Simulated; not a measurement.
# LuSb: the cell at several levels of theory

Cell and atoms of LuSb (rocksalt) are relaxed in turn with PBE and r2SCAN.

The runs shown are made with an electronic-structure code. PAW datasets, plane waves, zero pressure. Calculated at 0 K for a non-magnetic cell.

**What was measured.**

All the values come from films grown by molecular-beam epitaxy on GaSb(001) [1, 2]. The substrate's lattice parameter is about 0.7% larger than that of LuSb [2], so a coherent film would be under slight in-plane tension.

Shubnikov–de Haas (SdH) oscillations at 2 K give Fermi wavevectors for films of two thicknesses. From 40 to 20 monolayers, the hole pocket β at Γ shrinks from 0.1504 to 0.1436 Å⁻¹, while the electron pocket α at X, along its semi-minor axis, barely changes, from 0.112 to 0.1107 Å⁻¹ [1]. The source attributes the change in electronic structure to dimensional confinement [1]. The 40-monolayer values are therefore the ones to set beside a bulk calculation; the thinner film calls for a slab.

Effective masses come from two techniques. Thermal damping of the SdH oscillations gives 0.19 mₑ for α and 0.22 mₑ for β in a 14.2 nm film [2]. These are cyclotron masses, to be compared with a calculated orbital average. Parabolic fits to photoemission bands give masses along single directions: 0.09 and 1.02 mₑ along the minor and major axes of α, 0.26 mₑ for β along [100], and 0.45 and 0.36 mₑ for the hole pocket δ along [100] and [110] [2]. Spin–orbit coupling is essential in calculating the hole masses, since it splits the Sb 5p bands at Γ by several tenths of an eV.

A Bloch–Grüneisen description of the resistivity gives a Debye temperature of 267 K, far below that of single crystals [2]. It comes from a thin film with growth defects and is doubtful as a test of bulk phonons.

Sources

[1] "Controlling magnetoresistance by tuning semimetallicity through dimensional confinement and heteroepitaxy" (2020, arXiv:2002.06167)
[2] "Weak antilocalization in quasi-two-dimensional electronic states of epitaxial LuSb thin films" (2019, arXiv:1902.00048)

The values used for the comparison:

From “Electronic structure of RSb (R = Y, Ce, Gd, Dy, Ho, Tm, Lu) studied by angle-resolved photoemission spectroscopy”, 2017, arxiv:1704.06237, for a bulk crystal of LuSb: lattice constant a 6.06 Å.

The results are compared with them further down.

## 1. The structure to begin with

This is the cell as the run starts from it, not yet at rest; its lengths are not the crystal's.

It is cubic, Fm-3m (No. 225); conventional cell a = 6.826 Å, 39.76 Å³ an atom. Near Lu stand 6 Sb at 3.41 Å; near Sb stand 6 Lu at 3.41 Å.

As a file:

```
Lu Sb
1.0
     0.00000    3.41309    3.41309
     3.41309    0.00000    3.41309
     3.41309    3.41309    0.00000
Lu Sb
1 1
Direct
  0.00000 0.00000 0.00000
  0.50000 0.50000 0.50000
```

## 2. PBE: cell and atoms

File input.yaml:

```yaml
crystal:
  lattice:
    - [0.0, 3.413086, 3.413086]
    - [3.413086, 0.0, 3.413086]
    - [3.413086, 3.413086, 0.0]
  atoms:
    - { symbol: Lu, position: [0.0, 0.0, 0.0] }
    - { symbol: Sb, position: [0.5, 0.5, 0.5] }
kpoints:
  mp_grid: { grid: [6, 6, 6] }
hamiltonian:
  xc: pbe
scf:
  occupations: { method: fermi_dirac, width: 0.02 }
relax:
  f_tol: 0.005
  cell: {}
```

Command:

```sh
> dft run input.yaml --threads 4 --pin off --max-ram 7372MiB --backend cpu --events-out ev --progress --plain --runs-dir out
```

The program printed:

```text
Warning: RAYON_NUM_THREADS=4 ignored (pool sized by the plan → 4); use --threads N
Engine: dft, aarch64-unknown-linux-gnu
Pseudopotentials: kind: paw
Pseudopotential: Lu, paw, valence charge 25, recommended cutoff 420 eV (normal), Lu.paw
Pseudopotential: Sb, paw, valence charge 15, recommended cutoff 420 eV (normal), Sb.paw
Functional definition: PBE
  parameter kappa = 0.804
  parameter beta = 0.06672455060314922
  exchange = pbe_x(kappa = kappa, mu = beta*pi^2/3)
  correlation = pbe_c(beta = beta)
Crystal: 2 atoms, lattice volume = 79.519 Å³
Basis set: ecut = 420 eV, 1471 PW (Γ), exchange–correlation on 72×72×72 points (8 copies of the dense FFT grid, shifted against one another)
Bands: 24, of which v1, the nominal top of the filled ones, is band 20 counted from 1 (19 counted from 0)
Symmetry: 48 space group operations
Space group: Fm-3m (ITA 225), of the structure as read, at distance tolerance 4.3e-5 Å
k-points: 16 of 216
Non-local potential: Lu, projectors of the file, l = 0: 3, l = 1: 2, l = 2: 2, l = 3: 3
Non-local potential: Sb, projectors of the file, l = 0: 2, l = 1: 2, l = 2: 2, l = 3: 2
PAW form: soft (Blöchl's): semilocal exchange-correlation on the pseudo side does not see the compensation charge
PAW one-centre angular grid: Lu, 590 points (default); XC on 64 Gauss nodes
PAW one-centre angular grid: Sb, 590 points (default); XC on 64 Gauss nodes
Initial density: superposition of atomic densities (neutral atoms: chi_scale 0, normalization atom), corrected by the library's trained network
Initial wavefunctions: pseudopotential atomic-orbital guess
Functional: x = pbe(κ = 0.804, μ = 0.2195149727645171), c = pbe(β = 0.06672455060314922)
SCF iter   1: F=—  HF=-21217.895555 eV  |F-HF|=—  |Δ(HF+E_count)|=         —  Δρ=1.09e-3  dr2=1.50e-3  ethr=1.77e-3  ⟨swp⟩=5.6  Hψ=1796  notcnv=0
preconditioner: auto → none  [insulator: Δε(μ)=0.141 eV  Ē_g=7.393 eV  σ=0.020 eV  W_gap=0.94  n_scr=14 (ndim 8)  ℏωp=19.5 eV  f_vac=0.023  D(μ)=0.09/eV (n_scr^D=0)  ε∞_Penn≈8.0]
SCF iter   2: F=—  HF=-21217.893929 eV  |F-HF|=—  |Δ(HF+E_count)|=   1.63e-3  Δρ=1.12e-3  dr2=8.61e-4  ethr=3.76e-6  ⟨swp⟩=3.2  Hψ=1281  notcnv=0
SCF iter   3: F=—  HF=-21217.892583 eV  |F-HF|=—  |Δ(HF+E_count)|=   1.35e-3  Δρ=2.63e-4  dr2=2.69e-5  ethr=2.15e-6  ⟨swp⟩=2.8  Hψ=843  notcnv=0
SCF iter   4: F=—  HF=-21217.892608 eV  |F-HF|=—  |Δ(HF+E_count)|=   2.50e-5  Δρ=1.23e-4  dr2=2.37e-5  ethr=6.74e-8  ⟨swp⟩=3.0  Hψ=883  notcnv=0
SCF iter   5: F=—  HF=-21217.892608 eV  |F-HF|=—  |Δ(HF+E_count)|=   2.37e-7  Δρ=6.13e-5  dr2=3.25e-6  ethr=5.92e-8  ⟨swp⟩=2.0  Hψ=571  notcnv=0
SCF iter   6: F=—  HF=-21217.892610 eV  |F-HF|=—  |Δ(HF+E_count)|=   2.00e-6  Δρ=1.68e-5  dr2=1.18e-7  ethr=8.12e-9  ⟨swp⟩=2.3  Hψ=743  notcnv=0
SCF iter   7: F=—  HF=-21217.892610 eV  |F-HF|=—  |Δ(HF+E_count)|=   6.59e-9  Δρ=4.59e-6  dr2=9.94e-9  ethr=2.50e-10  ⟨swp⟩=6.8  Hψ=2040  notcnv=0
SCF iter   8: F=-21217.892610 eV  HF=-21217.892610 eV  |F-HF|=1.34e-8  |Δ(HF+E_count)|=   2.63e-8  Δρ=1.54e-6  dr2=1.04e-9  ethr=2.48e-11  ⟨swp⟩=4.9  Hψ=1543  notcnv=0
SCF 1 converged in 8 iterations: F = -21217.892610 eV  dr2 = 1.04e-9
relax step   1: F+E_penalty+E_count = -21217.89260985 eV  Δ(F+E_penalty+E_count) = +0.000e0 eV  max|allowed force component| = 3.261e-29 eV/Å  Δτ_max = 0.0000 Å  P = -10.549 GPa  Ω = 79.519 Å³  (8 SCF iters, dr2 threshold 1.00e-7 eV, accepted)
Crystal: 2 atoms, lattice volume = 68.447 Å³
Basis set: ecut = 420 eV, 1363 PW (Γ), exchange–correlation on 72×72×72 points (8 copies of the dense FFT grid, shifted against one another)
Initial density: handed on by an earlier stage of this run
Initial wavefunctions: those handed on with the density
iter 1 solved again at ethr=1.46e-4 eV; its pass at ethr=3.10e-3 eV (dr2=5.84e-2 eV) is discarded
SCF iter   1: F=—  HF=-21218.571914 eV  |F-HF|=—  |Δ(HF+E_count)|=         —  Δρ=6.09e-3  dr2=5.89e-2  ethr=1.46e-4  ⟨swp⟩=1.6  Hψ=2961  notcnv=0
preconditioner: auto → none  [insulator: Δε(μ)=0.252 eV  Ē_g=7.601 eV  σ=0.020 eV  W_gap=1.00  n_scr=14 (ndim 8)  ℏωp=21.1 eV  f_vac=0.001  D(μ)=0.01/eV (n_scr^D=0)  ε∞_Penn≈8.7]
SCF iter   2: F=—  HF=-21218.556988 eV  |F-HF|=—  |Δ(HF+E_count)|=   1.49e-2  Δρ=3.42e-3  dr2=1.04e-2  ethr=1.46e-4  ⟨swp⟩=4.9  Hψ=1038  notcnv=0
SCF iter   3: F=—  HF=-21218.553589 eV  |F-HF|=—  |Δ(HF+E_count)|=   3.40e-3  Δρ=1.19e-3  dr2=8.56e-4  ethr=2.59e-5  ⟨swp⟩=4.5  Hψ=1119  notcnv=0
SCF iter   4: F=—  HF=-21218.553673 eV  |F-HF|=—  |Δ(HF+E_count)|=   8.47e-5  Δρ=7.60e-4  dr2=2.25e-4  ethr=2.14e-6  ⟨swp⟩=3.2  Hψ=889  notcnv=0
SCF iter   5: F=—  HF=-21218.553765 eV  |F-HF|=—  |Δ(HF+E_count)|=   9.14e-5  Δρ=2.29e-4  dr2=2.41e-5  ethr=5.62e-7  ⟨swp⟩=2.1  Hψ=544  notcnv=0
SCF iter   6: F=—  HF=-21218.553775 eV  |F-HF|=—  |Δ(HF+E_count)|=   9.91e-6  Δρ=3.54e-5  dr2=4.60e-7  ethr=6.01e-8  ⟨swp⟩=2.1  Hψ=620  notcnv=0
SCF iter   7: F=-21218.553775 eV  HF=-21218.553775 eV  |F-HF|=8.76e-9  |Δ(HF+E_count)|=   3.92e-7  Δρ=6.15e-6  dr2=1.33e-8  ethr=5.00e-10  ⟨swp⟩=6.3  Hψ=1974  notcnv=0
SCF 2 converged in 7 iterations: F = -21218.553775 eV  dr2 = 1.33e-8
relax step   2: F+E_penalty+E_count = -21218.55377499 eV  Δ(F+E_penalty+E_count) = -6.612e-1 eV  max|allowed force component| = 3.228e-29 eV/Å  Δτ_max = 0.0000 Å  P = -8.020 GPa  Ω = 68.447 Å³  energy of the carried Pulay correction = +2.136e-3 eV  (7 SCF iters, dr2 threshold 2.00e-7 eV, accepted)
Crystal: 2 atoms, lattice volume = 58.454 Å³
Basis set: ecut = 420 eV, 1139 PW (Γ), exchange–correlation on 72×72×72 points (8 copies of the dense FFT grid, shifted against one another)
iter 1 solved again at ethr=1.74e-4 eV; its pass at ethr=3.10e-3 eV (dr2=6.95e-2 eV) is discarded
SCF iter   1: F=—  HF=-21218.912991 eV  |F-HF|=—  |Δ(HF+E_count)|=         —  Δρ=7.31e-3  dr2=7.03e-2  ethr=1.74e-4  ⟨swp⟩=1.4  Hψ=2417  notcnv=0
preconditioner: auto → none  [insulator: Δε(μ)=0.095 eV  Ē_g=17.262 eV  σ=0.020 eV  W_gap=0.82  n_scr=14 (ndim 8)  ℏωp=29.9 eV  f_vac=0.000  D(μ)=0.60/eV (n_scr^D=0)  ε∞_Penn≈4.0]
SCF iter   2: F=—  HF=-21218.891456 eV  |F-HF|=—  |Δ(HF+E_count)|=   2.15e-2  Δρ=3.53e-3  dr2=7.83e-3  ethr=1.74e-4  ⟨swp⟩=3.4  Hψ=778  notcnv=0
SCF iter   3: F=—  HF=-21218.889254 eV  |F-HF|=—  |Δ(HF+E_count)|=   2.20e-3  Δρ=1.27e-3  dr2=8.41e-4  ethr=1.96e-5  ⟨swp⟩=3.0  Hψ=872  notcnv=0  defer=1
SCF iter   4: F=—  HF=-21218.889163 eV  |F-HF|=—  |Δ(HF+E_count)|=   9.12e-5  Δρ=8.67e-4  dr2=2.49e-4  ethr=2.10e-6  ⟨swp⟩=2.0  Hψ=719  notcnv=0  defer=1
SCF iter   5: F=—  HF=-21218.889230 eV  |F-HF|=—  |Δ(HF+E_count)|=   6.71e-5  Δρ=3.40e-4  dr2=4.21e-5  ethr=6.23e-7  ⟨swp⟩=2.0  Hψ=495  notcnv=0  defer=1
SCF iter   6: F=—  HF=-21218.889250 eV  |F-HF|=—  |Δ(HF+E_count)|=   1.98e-5  Δρ=6.87e-5  dr2=1.59e-6  ethr=1.05e-7  ⟨swp⟩=2.0  Hψ=550  notcnv=0  defer=1
SCF iter   7: F=-21218.889251 eV  HF=-21218.889251 eV  |F-HF|=1.76e-9  |Δ(HF+E_count)|=   1.02e-6  Δρ=6.44e-6  dr2=1.71e-8  ethr=5.00e-10  ⟨swp⟩=5.1  Hψ=1636  notcnv=0
SCF 3 converged in 7 iterations: F = -21218.889251 eV  dr2 = 1.71e-8
relax step   3: F+E_penalty+E_count = -21218.88925074 eV  Δ(F+E_penalty+E_count) = -3.355e-1 eV  max|allowed force component| = 3.905e-29 eV/Å  Δτ_max = 0.0000 Å  P = -1.738 GPa  Ω = 58.454 Å³  energy of the carried Pulay correction = +4.360e-3 eV  (7 SCF iters, dr2 threshold 2.00e-7 eV, accepted)
[... 12 lines left out ...]
relax step   4: F+E_penalty+E_count = -21218.89819737 eV  Δ(F+E_penalty+E_count) = -8.947e-3 eV  max|allowed force component| = 2.173e-29 eV/Å  Δτ_max = 0.0000 Å  P = +0.621 GPa  Ω = 56.189 Å³  energy of the carried Pulay correction = +4.909e-3 eV  (7 SCF iters, dr2 threshold 2.00e-7 eV, accepted)
[... 9 lines left out ...]
relax step   5: F+E_penalty+E_count = -21218.89912758 eV  Δ(F+E_penalty+E_count) = -9.302e-4 eV  max|allowed force component| = 2.636e-29 eV/Å  Δτ_max = 0.0000 Å  P = -0.022 GPa  Ω = 56.768 Å³  energy of the carried Pulay correction = +4.767e-3 eV  (5 SCF iters, dr2 threshold 2.00e-7 eV, accepted)
[... 12 lines left out ...]
relax step   6: F+E_penalty+E_count = -21218.89670702 eV  Δ(F+E_penalty+E_count) = +2.421e-3 eV  max|allowed force component| = 1.367e-29 eV/Å  Δτ_max = 0.0000 Å  P = -0.058 GPa  Ω = 56.768 Å³  stress off target by 5.80e-2 GPa  SCF on the basis re-selected at this cell (its energy is not comparable with the rows above)  (7 SCF iters)
[... 10 lines left out ...]
relax step   7: F+E_penalty+E_count = -21218.89673005 eV  Δ(F+E_penalty+E_count) = -2.304e-5 eV  max|allowed force component| = 2.564e-29 eV/Å  Δτ_max = 0.0000 Å  P = -0.001 GPa  Ω = 56.715 Å³  energy of the carried Pulay correction = +1.339e-5 eV  (5 SCF iters, dr2 threshold 8.42e-9 eV, accepted)
iter 1 solved again at ethr=4.29e-8 eV; its pass at ethr=3.10e-3 eV (dr2=1.72e-5 eV) is discarded
SCF iter   1: F=—  HF=-21218.896727 eV  |F-HF|=—  |Δ(HF+E_count)|=         —  Δρ=3.50e-6  dr2=3.78e-9  ethr=4.29e-8  ⟨swp⟩=5.6  Hψ=3597  notcnv=0
preconditioner: auto → none  [insulator: Δε(μ)=0.140 eV  Ē_g=17.340 eV  σ=0.020 eV  W_gap=0.94  n_scr=14 (ndim 8)  ℏωp=30.4 eV  f_vac=0.000  D(μ)=0.22/eV (n_scr^D=0)  ε∞_Penn≈4.1]
SCF iter   2: F=—  HF=-21218.896730 eV  |F-HF|=—  |Δ(HF+E_count)|=   3.09e-6  Δρ=1.59e-6  dr2=1.79e-9  ethr=9.44e-12  ⟨swp⟩=4.0  Hψ=1301  notcnv=0
SCF iter   3: F=—  HF=-21218.896730 eV  |F-HF|=—  |Δ(HF+E_count)|=  9.13e-10  Δρ=9.56e-7  dr2=3.11e-10  ethr=4.47e-12  ⟨swp⟩=2.0  Hψ=700  notcnv=0
SCF iter   4: F=—  HF=-21218.896730 eV  |F-HF|=—  |Δ(HF+E_count)|=  3.27e-11  Δρ=3.22e-7  dr2=5.01e-11  ethr=1.00e-12  ⟨swp⟩=2.0  Hψ=666  notcnv=0
SCF iter   5: F=-21218.896730 eV  HF=-21218.896730 eV  |F-HF|=1.82e-11  |Δ(HF+E_count)|=  2.55e-11  Δρ=1.68e-7  dr2=7.29e-12  ethr=1.00e-12  ⟨swp⟩=7.9  Hψ=2468  notcnv=0
SCF 8 converged in 5 iterations: F = -21218.896730 eV  dr2 = 7.29e-12
relax step   8: F+E_penalty+E_count = -21218.89673005 eV  Δ(F+E_penalty+E_count) = -5.675e-10 eV  max|allowed force component| = 1.221e-29 eV/Å  Δτ_max = 0.0000 Å  P = -0.001 GPa  Ω = 56.715 Å³  stress off target by 6.82e-4 GPa  SCF on the basis re-selected at this cell (its energy is not comparable with the rows above)  (5 SCF iters)
basis re-selected at this cell: Δ(F+E_penalty+E_count) = -5.675e-10 eV, ΔP = -0.000 GPa vs the last step (what re-selecting the basis moved, of the pressure what is left beyond the Pulay correction that the steps carried, after the strain that the cell walked since its last selection, with what the two solves' SCF thresholds leave and, on support functions, any second-order correction that the steps lacked; it is no measure of the basis error at this ecutwfc). This SCF's stress stands 6.82e-4 GPa from its target on what of the cell is left free (relax.cell.stress_tol is 5.00e-2 GPa) and its largest allowed force component is 1.22e-29 eV/Å (relax.f_tol is 5.00e-3 eV/Å): within both
SCF converged after 5 iterations
Free energy (F): -21218.896730 eV
Harris-Foulkes:  -21218.896730 eV  (|F-HF|=1.82e-11)
Internal energy: -21218.896316 eV  (E = F + TS)
E sigma→0 (E₀):  -21218.896523 eV
Entropy (-TS):   -0.000414 eV (-0.207 meV/atom)
Fermi energy:    12.035188 eV
--- Per-component energies (eV) ---
  E_band       = -175.400744
  E_kinetic    = 625.990810
  E_local      = -8580.385910  (includes V_loc(G=0)·N_el)
  E_nonlocal   = 939.561768
  E_hartree    = 3669.462559
  E_xc         = -357.220449
  E_vxc        = -355.458973  (∫ρ·V_xc dr)
  E_paw        = -11950.874672  (= ΣΔE_a)
  E_vpaw       = -144.033605  (= ΣTr[D̂ρ^β])
  E_aug_tail   = 0.000033  (compensation charges beyond the density's cutoff)
  E_ewald      = -5565.430454
  E_smearing   = -0.000414  (= −TS)
  E_closure    = 0.000000  (closes the sum)
  Σ components = -21218.896730   (vs F -21218.896730, Δ=0.00e0)
--- Forces (eV/Å), atoms counted from 1 ---
  atom   1  Lu    -0.00000000     0.00000000     0.00000000
  atom   2  Sb     0.00000000    -0.00000000    -0.00000000
  max |Σ_I F_I| component: 2.19e-29 eV/Å
--- Stress (GPa, compression-positive) ---
       -0.000682      -0.000000      -0.000000
       -0.000000      -0.000682      -0.000000
       -0.000000      -0.000000      -0.000682
  P = ⅓ Tr σ = -0.0007 GPa (-0.007 kbar)
--- Relaxed structure (6 steps of the walk, 6 accepted, 2 SCFs on fresh bases) ---
  F+E_penalty+E_count = -21218.89673005 eV   max|allowed force component| = 1.221e-29 eV/Å   (the final SCF, on the basis selected at the relaxed cell)
  cell:  # Å, volume = 56.7149 Å³
    - [3.42512592753626e-33, 3.0494566472038946, 3.0494566472038946]
    - [3.0494566472038946, -1.976048390587269e-33, 3.0494566472038946]
    - [3.0494566472038946, 3.0494566472038946, -4.515692349059409e-33]
  atoms:
    - { symbol: Lu, position: [9.404636275384829e-36, -1.2931374878657515e-35, -3.40918064983487e-35] }
    - { symbol: Sb, position: [0.5, 0.5, 0.5] }
```

Wall time 4.7 s (4 threads of Arm Neoverse V2, shared host); peak memory 0.4 GiB.

Ionic steps:

```
step  energy change (meV/atom)  largest force (eV/Å)  pressure (GPa)  volume (Å³/atom)
   1                       0.0                0.0000          -10.55            39.760
   2                    -330.6                0.0000           -8.02            34.224
   3                    -498.3                0.0000           -1.74            29.227
   4                    -502.8                0.0000            0.62            28.094
   5                    -503.3                0.0000           -0.02            28.384
   6                    -502.0                0.0000           -0.06            28.384
   7                    -502.1                0.0000            0.00            28.357
   8                    -502.1                0.0000            0.00            28.357
```

Step 6 solves the same cell on a plane-wave basis chosen anew, so the energy can jump there without a move.

The table lists every geometry solved, with passes on a fresh basis, whose energies don't compare exactly with the rows above.

```
                       before   after    change
                a (Å)   6.826   6.099  -10.65 %
     volume (Å³/atom)  39.760  28.357  -28.68 %
shortest distance (Å)   3.413   3.049  -10.65 %
          space group   Fm-3m   Fm-3m      same
```

(Continued in part 2 of 2.)
